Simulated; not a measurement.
# Molecular dynamics of NaMgSO₄F

Input file:

```yaml
accuracy: low
crystal:
  lattice:
    - [0.470519, 4.321469, 6.568489]
    - [0.470519, -4.321469, 6.568489]
    - [6.772626, 0.0, 0.0]
  atoms:
    - { symbol: Na, position: [0.955751, 0.294249, 0.375] }
    - { symbol: Na, position: [0.544249, 0.205751, 0.125] }
    - { symbol: Mg, position: [0.0, 0.0, 0.0] }
    - { symbol: Mg, position: [0.25, 0.25, 0.75] }
    - { symbol: S, position: [0.303443, 0.946557, 0.375] }
    - { symbol: S, position: [0.196557, 0.553443, 0.125] }
    - { symbol: O, position: [0.34531, 0.790604, 0.526317] }
    - { symbol: O, position: [0.459396, 0.90469, 0.223683] }
    - { symbol: O, position: [0.15469, 0.709396, 0.973683] }
    - { symbol: O, position: [0.040604, 0.59531, 0.276317] }
    - { symbol: O, position: [0.128285, 0.9761, 0.278502] }
    - { symbol: O, position: [0.2739, 0.121715, 0.471498] }
    - { symbol: O, position: [0.371715, 0.5239, 0.221498] }
    - { symbol: O, position: [0.2261, 0.378285, 0.028502] }
    - { symbol: F, position: [0.702825, 0.547175, 0.375] }
    - { symbol: F, position: [0.797175, 0.952825, 0.125] }
    - { symbol: Na, position: [0.455751, 0.794249, 0.875] }
    - { symbol: Na, position: [0.044249, 0.705751, 0.625] }
    - { symbol: Mg, position: [0.5, 0.5, 0.5] }
    - { symbol: Mg, position: [0.75, 0.75, 0.25] }
    - { symbol: S, position: [0.803443, 0.446557, 0.875] }
    - { symbol: S, position: [0.696557, 0.053443, 0.625] }
    - { symbol: O, position: [0.84531, 0.290604, 0.026317] }
    - { symbol: O, position: [0.959396, 0.40469, 0.723683] }
    - { symbol: O, position: [0.65469, 0.209396, 0.473683] }
    - { symbol: O, position: [0.540604, 0.09531, 0.776317] }
    - { symbol: O, position: [0.628285, 0.4761, 0.778502] }
    - { symbol: O, position: [0.7739, 0.621715, 0.971498] }
    - { symbol: O, position: [0.871715, 0.0239, 0.721498] }
    - { symbol: O, position: [0.7261, 0.878285, 0.528502] }
    - { symbol: F, position: [0.202825, 0.047175, 0.875] }
    - { symbol: F, position: [0.297175, 0.452825, 0.625] }
basis:
  ecutwfc: 420.0
kpoints:
  mp_grid: { grid: [1, 1, 1] }
hamiltonian:
  xc: pbesol
scf:
  occupations: { method: fermi_dirac, width: 0.05 }
  lower_state_search: "off"
md:
  timestep: 1.5
  n_steps: 270
  ensemble: nvt_langevin
  temperature: 500.0
  initial_velocities: maxwell_boltzmann
  seed: 444326
  friction: 0.01
```

Launched with:

```bash
$ dft run input.yaml --threads 1 --pin off --max-ram 3072MiB --backend cpu --events-out ev --progress --plain --runs-dir out
```

It starts from an unrelaxed structure (largest force component 0.14 eV/Å).

Output, in part (step lines):

```
md step     0: t =     0.00 fs  T =   484.4 K  F+E_penalty+E_count = -29286.63964481 eV  E_kin = 2.003530 eV  (8 SCF iters)
md step     1: t =     1.50 fs  T =   500.9 K  F+E_penalty+E_count = -29286.59171914 eV  E_kin = 2.071873 eV  (9 SCF iters)
md step     2: t =     3.00 fs  T =   482.9 K  F+E_penalty+E_count = -29286.46100224 eV  E_kin = 1.997477 eV  (9 SCF iters)
md step     3: t =     4.50 fs  T =   428.6 K  F+E_penalty+E_count = -29286.27562728 eV  E_kin = 1.772664 eV  (9 SCF iters)
md step     4: t =     6.00 fs  T =   405.8 K  F+E_penalty+E_count = -29286.06415371 eV  E_kin = 1.678579 eV  (9 SCF iters)
md step     5: t =     7.50 fs  T =   352.6 K  F+E_penalty+E_count = -29285.86375253 eV  E_kin = 1.458385 eV  (7 SCF iters)
md step     6: t =     9.00 fs  T =   309.7 K  F+E_penalty+E_count = -29285.71758944 eV  E_kin = 1.281182 eV  (6 SCF iters)
md step     7: t =    10.50 fs  T =   293.0 K  F+E_penalty+E_count = -29285.63172254 eV  E_kin = 1.211946 eV  (7 SCF iters)
[... lines left out ...]
md step   270: t =   405.00 fs  T =   448.8 K  F+E_penalty+E_count = -29284.83481007 eV  E_kin = 1.856455 eV  (9 SCF iters)
```

The steps, from the saved trajectory:

| time (fs) | T (K) | potential energy less start (eV) |
| --- | --- | --- |
| 0.0 | 484 | 0.000 |
| 13.5 | 298 | 1.049 |
| 27.0 | 328 | 1.161 |
| 40.5 | 319 | 1.516 |
| 54.0 | 308 | 1.725 |
| 67.5 | 386 | 1.553 |
| 81.0 | 424 | 1.398 |
| 94.5 | 372 | 1.528 |
| 108.0 | 371 | 1.383 |
| 121.5 | 470 | 1.172 |
| 135.0 | 505 | 1.257 |
| 148.5 | 420 | 1.619 |
| 162.0 | 367 | 1.855 |
| 175.5 | 393 | 2.102 |
| 189.0 | 485 | 1.743 |
| 202.5 | 467 | 1.868 |
| 216.0 | 412 | 1.884 |
| 229.5 | 418 | 2.035 |
| 243.0 | 438 | 1.892 |
| 256.5 | 526 | 1.904 |
| 270.0 | 476 | 2.141 |
| 283.5 | 568 | 1.790 |
| 297.0 | 498 | 2.124 |
| 310.5 | 456 | 2.257 |
| 324.0 | 513 | 2.182 |
| 337.5 | 505 | 2.035 |
| 351.0 | 459 | 1.746 |
| 364.5 | 463 | 1.559 |
| 378.0 | 463 | 1.625 |
| 391.5 | 382 | 1.858 |
| 405.0 | 449 | 1.805 |

All steps were run. A run of 0.41 ps of so small a system gives no equilibrium averages. Limits of this set-up: coarse k mesh, low accuracy level.

Mean squared displacements from the first frame to the last, about the centre of mass: Na 0.18 Å², Mg 0.02 Å², S 0.01 Å², O 0.04 Å², F 0.03 Å².

Last frame:

```xyz
32
Lattice="0.4705 4.3215 6.5685 0.4705 -4.3215 6.5685 6.7726 0.0000 0.0000" Properties=species:S:1:pos:R:3
Na 3.064 2.920 8.626
Na 1.040 1.332 5.109
Mg -0.251 0.012 0.127
Mg 5.148 0.012 3.359
S 2.871 -2.887 8.376
S 0.972 -1.649 5.046
O 3.829 -1.975 7.718
O 1.964 -2.081 9.240
O 6.714 -2.431 5.823
O 1.670 -2.562 4.162
O 2.042 -3.751 7.468
O 3.235 0.509 2.625
O 1.880 -0.990 6.032
O 0.328 -0.602 4.279
F 2.919 0.474 8.296
F 1.285 -0.794 11.536
Na 6.247 -1.509 7.955
Na 4.714 -3.160 4.545
Mg 3.614 -0.217 6.574
Mg 2.151 -0.089 10.057
S 6.284 1.511 8.425
S 4.205 2.708 5.122
O 0.454 2.523 7.817
O 5.363 2.288 9.263
O 3.263 1.964 5.917
O 5.163 1.846 4.382
O 5.579 0.712 7.384
O 7.023 0.504 9.312
O 4.964 3.603 6.040
O 4.025 -0.641 10.783
F 5.873 0.652 1.749
F 4.553 -0.799 5.093
```

The run took 18 min on 1 thread of Arm Neoverse V1, on a shared host, peak memory 0.5 GiB.
